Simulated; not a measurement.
**MgSiH2O4: a listed cell, distorted in several ways**

How do energy, forces, pressure and gap of MgSiH2O4 change under moves of single atoms, random distortions, swapped elements? Each case is one self-consistent run.

Method: DFT PBE, scalar-relativistic, plane waves, PAW.

## Step 1: The system as given

Symmetry: Pm, No. 6, monoclinic system. The conventional cell has a = 4.335 Å, b = 2.860 Å, c = 4.801 Å, α = 90.00°, β = 93.34°, γ = 90.00°. Mg (site symmetry m) has 6 O at 2.00 to 2.20 Å as nearest neighbours. Around Si (site symmetry m) lie 6 O at 1.71 to 1.94 Å. Around H (site symmetry m) lie 1 O at 1.05 Å. H (site symmetry m) is surrounded by 1 O at 1.06 Å. Around O (site symmetry m) lie 1 H at 1.50 Å and 1 Si at 1.71 Å and 2 Mg at 2.00 Å. O (site symmetry m) is surrounded by 1 H at 1.06 Å. O (site symmetry m) is surrounded by 1 H at 1.05 Å. Around O (site symmetry m) lie 1 H at 1.44 Å.

Structure file:

```cif
data_structure
_symmetry_space_group_name_H-M 'P 1'
_symmetry_Int_Tables_number 1
_cell_length_a 4.3351
_cell_length_b 2.8596
_cell_length_c 4.8011
_cell_angle_alpha 90.000
_cell_angle_beta 93.342
_cell_angle_gamma 90.000
_cell_volume 59.42
loop_
_atom_site_label
_atom_site_type_symbol
_atom_site_fract_x
_atom_site_fract_y
_atom_site_fract_z
_atom_site_occupancy
Mg1 Mg 0.50036 0.50000 0.47539 1
Si1 Si 0.00098 0.00000 0.00247 1
H1 H 0.97852 0.00000 0.51691 1
H2 H 0.46535 0.50000 0.97146 1
O1 O 0.22371 0.00000 0.30909 1
O2 O 0.24809 0.50000 0.85942 1
O3 O 0.80259 0.00000 0.65865 1
O4 O 0.77189 0.50000 0.10642 1
```

The structure comes from the Materials Project (structure only).

## Step 2: Substitution of an element, cell strained: Mg → Ba, first probe

Against the listed cell: Ba takes all sites of Mg, and lengths are scaled by 1.077 as a first guess of the size; strain xx, yy, zz, yz, xz, xy = +10.0, +3.7, -1.7, +0.0, +5.5, +0.0 %; atoms moved by 0.03 Å root mean square, at most 0.04 Å.

Input file input.yaml:

```yaml
crystal:
  lattice:
    - [5.1363110609, 0.0, 0.2575834486]
    - [0.0, 3.1946845563, 0.0]
    - [-0.0468240711, 0.0, 5.0575097149]
  atoms:
    - { symbol: Ba, position: [0.5022122506, 0.5, 0.4727111852] }
    - { symbol: Si, position: [0.0111297353, 0.0, 0.0032020174] }
    - { symbol: H, position: [0.9703563167, 0.0, 0.5173322865] }
    - { symbol: H, position: [0.4612151287, 0.5, 0.9684908882] }
    - { symbol: O, position: [0.2146960014, 0.0, 0.3100341753] }
    - { symbol: O, position: [0.2503499846, 0.5, 0.8557979533] }
    - { symbol: O, position: [0.8085912262, 0.0, 0.6612375398] }
    - { symbol: O, position: [0.7729493565, 0.5, 0.1109929542] }
basis:
  ecutwfc: 420
kpoints:
  mp_grid: { grid: [4, 6, 4] }
hamiltonian:
  xc: pbe
scf:
  occupations: { method: gaussian, width: 0.1 }
output:
  forces: true
  stress: true
  eigenvalues: true
```

Command:

```
$ dft run input.yaml --threads 1 --pin off --max-ram 2560MiB --backend cpu --events-out ev --progress --plain --runs-dir out
```

The program printed, cut to the lines that bear on the results:

```text
[...]
SCF converged after 8 iterations
Free energy (F): -8887.483899 eV
[...]
E sigma→0 (E₀):  -8887.483899 eV
Fermi energy:    8.461814 eV
[...]
--- Forces (eV/Å), atoms counted from 1 ---
  atom   1  Ba     0.35735143     0.00000000    -0.03261387
  atom   2  Si    -0.55269020    -0.00000000     1.01853728
  atom   3  H     -0.88930545    -0.00000000     0.78160557
  atom   4  H     -2.50026345     0.00000000    -1.27146258
  atom   5  O     -4.78965020     0.00000000    -4.41195276
  atom   6  O     -0.21294593    -0.00000000     4.75816354
  atom   7  O      5.01682573    -0.00000000     2.54005253
  atom   8  O      3.57056709     0.00000000    -3.38246728
[...]
--- Stress (GPa, compression-positive) ---
       -4.220380       0.000000     -20.181398
        0.000000       4.581571      -0.000000
      -20.181395      -0.000000      12.729394
  P = ⅓ Tr σ = 4.3635 GPa (43.635 kbar)
--- Band table (eV; the first three rows and the last of 40) ---
  k-point 0: bands = ["-17.1589", "-11.4687", "-10.6914", "-10.0408", "-9.3743", "-2.5083", "-1.7205", "-0.8782", "-0.0806", "1.0312", "3.1102", "3.8895", "4.0985", "4.7635", "4.7913", "5.5843", "6.0795", "6.4045", "6.7433", "6.8750", "9.0291", "11.9445", "12.2576", "13.6103", "15.6166", [...]
[...]
```

Wall time 18 s (1 thread of an x86-64 CPU, shared host); peak memory 0.38 GiB.

## Step 3: Substitution of an element, cell strained: Mg → Ba

Edit input.yaml of step 2 so:

```diff
@@ -17,3 +17,3 @@
 kpoints:
-  mp_grid: { grid: [4, 6, 4] }
+  mp_grid: { grid: [6, 8, 6] }
 hamiltonian:
@@ -21,3 +21,3 @@
 scf:
-  occupations: { method: gaussian, width: 0.1 }
+  occupations: { method: gaussian, width: 0.02 }
 output:
```

Command:

```
$ dft run input.yaml --threads 1 --pin off --max-ram 2560MiB --backend cpu --events-out ev --progress --plain --runs-dir out
```

The program printed, cut to the lines that bear on the results:

```text
Warning: RAYON_NUM_THREADS=1 ignored (pool sized by the plan → 1); use --threads N
[...]
Pseudopotentials: kind: paw
Pseudopotential: Ba, paw, valence charge 10, recommended cutoff 420 eV (normal), Ba.paw
Pseudopotential: Si, paw, valence charge 4, recommended cutoff 420 eV (normal), Si.paw
Pseudopotential: H, paw, valence charge 1, recommended cutoff 420 eV (normal), H.paw
Pseudopotential: O, paw, valence charge 6, recommended cutoff 420 eV (normal), O.paw
Functional definition: PBE
[...]
Crystal: 8 atoms, lattice volume = 83.027 Å³
Basis set: ecut = 420 eV, 1609 PW (Γ), exchange–correlation on 72×48×72 points (8 copies of the dense FFT grid, shifted against one another)
Bands: 28, of which v1, the nominal top of the filled ones, is band 20 counted from 1 (19 counted from 0)
Symmetry: 2 space group operations
Space group: Pm (ITA 6), of the structure as read, at distance tolerance 4.4e-5 Å
[...]
SCF converged after 8 iterations
Free energy (F): -8887.484427 eV
[...]
E sigma→0 (E₀):  -8887.484427 eV
Fermi energy:    8.461737 eV
[...]
--- Forces (eV/Å), atoms counted from 1 ---
  atom   1  Ba     0.35701472     0.00000000    -0.03255312
  atom   2  Si    -0.55264894    -0.00000000     1.01836836
  atom   3  H     -0.88938099    -0.00000000     0.78166594
  atom   4  H     -2.50020498     0.00000000    -1.27139231
  atom   5  O     -4.78899218     0.00000000    -4.41143132
  atom   6  O     -0.21289768    -0.00000000     4.75790479
  atom   7  O      5.01648512    -0.00000000     2.53969264
  atom   8  O      3.57050406     0.00000000    -3.38239475
[...]
--- Stress (GPa, compression-positive) ---
       -4.218420       0.000000     -20.181300
        0.000000       4.579053      -0.000000
      -20.181296      -0.000000      12.731935
  P = ⅓ Tr σ = 4.3642 GPa (43.642 kbar)
--- Band table (eV; the first three rows and the last of 100) ---
[... band rows left out ...]
[...]
```

Run time: 43 s. Hardware: 1 thread of an x86-64 CPU, shared host; peak memory 0.47 GiB.

## Step 4: Substitution of an element, cell strained: Mg → Ca, first probe

What differs from the listed cell: Ca takes all sites of Mg, and lengths are scaled by 1.036 as a first guess of the size; strain xx, yy, zz, yz, xz, xy = -0.6, -0.6, -0.6, +0.0, +0.0, +0.0 %.

Input file input.yaml:

```yaml
crystal:
  lattice:
    - [4.4636688271, 0.0, 0.0]
    - [0.0, 2.944448463, 0.0]
    - [-0.288188786, 0.0, 4.9351777449]
  atoms:
    - { symbol: Ca, position: [0.500358, 0.5, 0.475387] }
    - { symbol: Si, position: [0.000984, 0.0, 0.002469] }
    - { symbol: H, position: [0.978517, 0.0, 0.516908] }
    - { symbol: H, position: [0.465354, 0.5, 0.971458] }
    - { symbol: O, position: [0.223706, 0.0, 0.309092] }
    - { symbol: O, position: [0.248094, 0.5, 0.859423] }
    - { symbol: O, position: [0.802593, 0.0, 0.658646] }
    - { symbol: O, position: [0.771894, 0.5, 0.106416] }
basis:
  ecutwfc: 420
kpoints:
  mp_grid: { grid: [4, 6, 4] }
hamiltonian:
  xc: pbe
scf:
  occupations: { method: gaussian, width: 0.1 }
output:
  forces: true
  stress: true
  eigenvalues: true
```

Command:

```
$ dft run input.yaml --threads 1 --pin off --max-ram 2560MiB --backend cpu --events-out ev --progress --plain --runs-dir out
```

The program printed, cut to the lines that bear on the results:

```text
[...]
SCF converged after 6 iterations
Free energy (F): -4759.589507 eV
[...]
E sigma→0 (E₀):  -4759.589507 eV
Fermi energy:    9.496143 eV
[...]
--- Forces (eV/Å), atoms counted from 1 ---
  atom   1  Ca     0.42410190    -0.00000000     0.34198425
  atom   2  Si     0.03290595    -0.00000000     0.17871168
  atom   3  H     -0.64727071    -0.00000000     0.67183944
  atom   4  H     -0.72325380     0.00000000    -0.46587812
  atom   5  O     -3.16871343     0.00000000    -2.79839919
  atom   6  O     -0.15207102    -0.00000000     1.73333305
  atom   7  O      3.20189463    -0.00000000     1.70721282
  atom   8  O      1.03237821     0.00000000    -1.36880631
[...]
--- Stress (GPa, compression-positive) ---
        9.150557      -0.000000       2.420508
       -0.000000      14.829684      -0.000000
        2.420506      -0.000000       4.569565
  P = ⅓ Tr σ = 9.5166 GPa (95.166 kbar)
--- Band table (eV; the first three rows and the last of 40) ---
  k-point 0: bands = ["-29.0204", "-12.3176", "-11.7147", "-10.9999", "-9.9484", "-9.7821", "-9.0355", "-7.5355", "-0.4631", "0.7606", "2.9875", "3.9992", "4.0792", "4.8689", "5.2520", "5.3520", "6.2270", "6.7179", "7.0699", "7.3798", "11.4699", "14.2517", "14.5677", "16.2793", "17.1486", [...]
[...]
```

Run time: 12 s. Hardware: 1 thread of an x86-64 CPU, shared host; peak memory 0.39 GiB.

## Step 5: Substitution of an element, cell strained: Mg → Ca

Edit input.yaml of step 4 so:

```diff
@@ -17,3 +17,3 @@
 kpoints:
-  mp_grid: { grid: [4, 6, 4] }
+  mp_grid: { grid: [6, 8, 6] }
 hamiltonian:
@@ -21,3 +21,3 @@
 scf:
-  occupations: { method: gaussian, width: 0.1 }
+  occupations: { method: gaussian, width: 0.02 }
 output:
@@ -26 +26,2 @@
   eigenvalues: true
+  populations: true
```

Command:

```
$ dft run input.yaml --threads 1 --pin off --max-ram 2560MiB --backend cpu --events-out ev --progress --plain --runs-dir out
```

The program printed, cut to the lines that bear on the results:

```text
Warning: RAYON_NUM_THREADS=1 ignored (pool sized by the plan → 1); use --threads N
[...]
[... 1 set-up line as earlier in the session ...]
Pseudopotential: Ca, paw, valence charge 10, recommended cutoff 420 eV (normal), Ca.paw
[... 4 set-up lines as earlier in the session ...]
[...]
Crystal: 8 atoms, lattice volume = 64.863 Å³
Basis set: ecut = 420 eV, 1265 PW (Γ), exchange–correlation on 60×40×72 points (8 copies of the dense FFT grid, shifted against one another)
Bands: 28, of which v1, the nominal top of the filled ones, is band 20 counted from 1 (19 counted from 0)
[... 1 set-up line as earlier in the session ...]
Space group: Pm (ITA 6), of the structure as read, at distance tolerance 4.0e-5 Å
[...]
  atom   1  Ca     0.42411831    -0.00000000     0.34197558
  atom   2  Si     0.03309554    -0.00000000     0.17855480
  atom   3  H     -0.64708485    -0.00000000     0.67167114
  atom   4  H     -0.72305332     0.00000000    -0.46582691
  atom   5  O     -3.16849318     0.00000000    -2.79804192
  atom   6  O     -0.15216306    -0.00000000     1.73315506
  atom   7  O      3.20158473    -0.00000000     1.70704497
  atom   8  O      1.03200941     0.00000000    -1.36853986
[...]
--- Stress (GPa, compression-positive) ---
        9.151891      -0.000000       2.421581
       -0.000000      14.826254      -0.000000
        2.421579      -0.000000       4.574182
  P = ⅓ Tr σ = 9.5174 GPa (95.174 kbar)
--- Band table (eV; the first three rows and the last of 100) ---
[... band rows left out ...]
[...]
--- Löwdin populations: 8 sites ---
  site symbol       q [e]
     0     Ca      8.2509
     1     Si      2.4911
     2      H      0.6713
     3      H      0.6747
     4      O      7.0022
     5      O      6.7360
     6      O      6.8702
     7      O      6.8093
  spilling = 0.012358 (of n_electrons = 40.000000)
```

Wall time 35 s (1 thread of an x86-64 CPU, shared host); peak memory 0.46 GiB.

Per atom:

```
atom  Löwdin electrons
 Ca1              8.25
 Si2              2.49
  H3              0.67
  H4              0.67
  O5              7.00
  O6              6.74
  O7              6.87
  O8              6.81
```

The Löwdin counts miss 0.49 of the 40 electrons, which the atomic orbitals do not span, so they are no charges.

## Step 6: A run with other settings

Edit input.yaml of step 5 so:

```diff
@@ -22,6 +22,7 @@
   occupations: { method: gaussian, width: 0.02 }
+  convergence: { dr2_threshold: 0.0 }
+  max_iter: 100
 output:
   forces: true
+  eigenvalues: true
   stress: true
-  eigenvalues: true
-  populations: true
```

Command:

```
$ dft run input.yaml --threads 1 --pin off --max-ram 2560MiB --backend cpu --events-out ev --progress --plain --runs-dir out
```

The program printed:

```text
Error: invalid value for `scf.convergence.dr2_threshold`: must be finite and > 0; got 0 eV
```

Run time: 0.03 s. Hardware: 1 thread, shared host; peak memory 0.05 GiB.

## Step 7: What went wrong

The run ended at the input check. The line that matters: «invalid value for `scf.convergence.dr2_threshold`: must be finite and > 0; got 0 eV»

The suspect setting: scf.convergence.dr2_threshold is 0.0. The program checks this value's range before starting, and it fails the check.

What to do: delete scf.convergence.dr2_threshold (the default then holds).

## Step 8: One atom moved

The change: atom 7 (O) moved by 0.04 Å.

Input file input.yaml:

```yaml
crystal:
  lattice:
    - [4.335054, 0.0, 0.0]
    - [0.0, 2.859608, 0.0]
    - [-0.279885, 0.0, 4.792977]
  atoms:
    - { symbol: Mg, position: [0.500358, 0.5, 0.475387] }
    - { symbol: Si, position: [0.000984, 0.0, 0.002469] }
    - { symbol: H, position: [0.978517, 0.0, 0.516908] }
    - { symbol: H, position: [0.465354, 0.5, 0.971458] }
    - { symbol: O, position: [0.223706, 0.0, 0.309092] }
    - { symbol: O, position: [0.248094, 0.5, 0.859423] }
    - { symbol: O, position: [0.802593, 0.0157364226, 0.658646] }
    - { symbol: O, position: [0.771894, 0.5, 0.106416] }
basis:
  ecutwfc: 420
kpoints:
  mp_grid: { grid: [6, 8, 6] }
hamiltonian:
  xc: pbe
scf:
  occupations: { method: gaussian, width: 0.02 }
output:
  forces: true
  stress: true
  eigenvalues: true
```

Command:

```
$ dft run input.yaml --threads 1 --pin off --max-ram 2560MiB --backend cpu --events-out ev --progress --plain --runs-dir out
```

The program printed, cut to the lines that bear on the results:

```text
Warning: RAYON_NUM_THREADS=1 ignored (pool sized by the plan → 1); use --threads N
[...]
[... 1 set-up line as earlier in the session ...]
Pseudopotential: Mg, paw, valence charge 10, recommended cutoff 420 eV (normal), Mg.paw
[... 4 set-up lines as earlier in the session ...]
[...]
Crystal: 8 atoms, lattice volume = 59.416 Å³
Basis set: ecut = 420 eV, 1167 PW (Γ), exchange–correlation on 60×40×72 points (8 copies of the dense FFT grid, shifted against one another)
Bands: 28, of which v1, the nominal top of the filled ones, is band 20 counted from 1 (19 counted from 0)
Symmetry: 1 space group operations
Space group: P1 (ITA 1), of the structure as read, at distance tolerance 3.9e-5 Å
[...]
SCF converged after 6 iterations
Free energy (F): -4867.228224 eV
[...]
E sigma→0 (E₀):  -4867.228224 eV
Fermi energy:    9.326849 eV
[...]
--- Forces (eV/Å), atoms counted from 1 ---
  atom   1  Mg    -0.00373429     0.12019895    -0.05202124
  atom   2  Si     0.03794375     0.05815004     0.05511795
  atom   3  H     -0.09557259     0.09612523     0.10128070
  atom   4  H     -0.17751292     0.02113990    -0.09930508
  atom   5  O      0.06488724    -0.02677529    -0.07299751
  atom   6  O      0.13629172     0.06964459     0.03991908
  atom   7  O      0.01605203    -0.41441711     0.01575350
  atom   8  O      0.02165942     0.07593312     0.01225117
[...]
--- Stress (GPa, compression-positive) ---
       -0.135752       0.137807      -0.260645
        0.137807      -0.187193       0.558822
       -0.260644       0.558822      -0.018924
  P = ⅓ Tr σ = -0.1140 GPa (-1.140 kbar)
--- Band table (eV; the first three rows and the last of 148) ---
[... band rows left out ...]
[...]
```

Wall time 37 s (1 thread of an x86-64 CPU, shared host); peak memory 0.51 GiB.

## Step 9: Random moves and strain, cell strained

Against the listed cell: strain xx, yy, zz, yz, xz, xy = +4.1, +4.7, +4.8, -0.4, +0.5, -0.1 %; atoms moved by 0.15 Å root mean square, at most 0.26 Å.

Input file input.yaml:

```yaml
crystal:
  lattice:
    - [4.5134848226, -0.0037281464, 0.02167527]
    - [-0.0024592629, 2.994352729, -0.0127824478]
    - [-0.2674401816, -0.0211839061, 5.0217842603]
  atoms:
    - { symbol: Mg, position: [0.4842836826, 0.4980556776, 0.4622636322] }
    - { symbol: Si, position: [-0.0024362846, 0.0676666172, -0.0329995616] }
    - { symbol: H, position: [0.9776979166, -0.0455167282, 0.5504904687] }
    - { symbol: H, position: [0.4450348904, 0.4718667733, 0.9996680248] }
    - { symbol: O, position: [0.228544381, -0.0092040587, 0.299961975] }
    - { symbol: O, position: [0.2624014926, 0.4821968605, 0.8458594048] }
    - { symbol: O, position: [0.8165624377, 0.0319414409, 0.6646422733] }
    - { symbol: O, position: [0.7794112141, 0.5030004112, 0.1099086101] }
basis:
  ecutwfc: 420
kpoints:
  mp_grid: { grid: [6, 8, 6] }
hamiltonian:
  xc: pbe
scf:
  occupations: { method: gaussian, width: 0.02 }
output:
  forces: true
  stress: true
  eigenvalues: true
```

Command:

```
$ dft run input.yaml --threads 1 --pin off --max-ram 2560MiB --backend cpu --events-out ev --progress --plain --runs-dir out
```

The program printed, cut to the lines that bear on the results:

```text
Warning: RAYON_NUM_THREADS=1 ignored (pool sized by the plan → 1); use --threads N
[...]
[... 6 set-up lines as earlier in the session ...]
[...]
Crystal: 8 atoms, lattice volume = 67.885 Å³
Basis set: ecut = 420 eV, 1327 PW (Γ), exchange–correlation on 64×48×72 points (8 copies of the dense FFT grid, shifted against one another)
Bands: 28, of which v1, the nominal top of the filled ones, is band 20 counted from 1 (19 counted from 0)
[... 1 set-up line as earlier in the session ...]
Space group: P1 (ITA 1), of the structure as read, at distance tolerance 4.1e-5 Å
[...]
SCF converged after 6 iterations
Free energy (F): -4865.904822 eV
[...]
E sigma→0 (E₀):  -4865.904822 eV
Fermi energy:    7.330404 eV
[...]
--- Forces (eV/Å), atoms counted from 1 ---
  atom   1  Mg    -0.09980454    -0.07783408    -0.47146905
  atom   2  Si     0.31537057     0.10954491     5.01240549
  atom   3  H      1.06951561     0.08555407    -2.03128143
  atom   4  H     -0.27879095     0.38789976    -1.62417868
  atom   5  O      0.02845668     0.39537889    -1.14251552
  atom   6  O      0.22363665    -0.38927079     1.25175528
  atom   7  O     -1.56894422    -0.35493152     0.25606309
  atom   8  O      0.31055315    -0.15633072    -1.25078691
[...]
--- Stress (GPa, compression-positive) ---
      -12.577631       0.668581      -4.053572
        0.668581     -11.965275       4.912971
       -4.053572       4.912972     -14.955723
  P = ⅓ Tr σ = -13.1662 GPa (-131.662 kbar)
--- Band table (eV; the first three rows and the last of 148) ---
[... band rows left out ...]
[...]
```

Wall time 46 s (1 thread of an x86-64 CPU, shared host); peak memory 0.54 GiB.

## Step 10: Summary of results

```
step                                                case  energy (meV/atom)  pressure (GPa)  largest force (eV/Å)  gap on the mesh (eV)
   3  substitution of an element, cell strained: Mg → Ba                n/a             4.4                  6.51                  1.13
   5  substitution of an element, cell strained: Mg → Ca                n/a             9.5                  4.23                  3.95
   8                                      one atom moved               +0.0            -0.1                  0.42                  4.79
   9              random moves and strain, cell strained             +165.4           -13.2                  5.02                  2.81
```

Energies are counted from step 8, with the smearing taken to zero. Other atoms or functionals have another zero of energy (n/a). 

In words: Among the distorted cells of the listed formula and level the largest force, 5.02 eV/Å, acts on Si2 in step 9. Among the distorted cells of the listed formula and level the gap runs from 2.81 eV to 4.79 eV.

These are semilocal Kohn-Sham gaps, which aren't the measured quantity. Such gaps usually fall short of the measured ones.
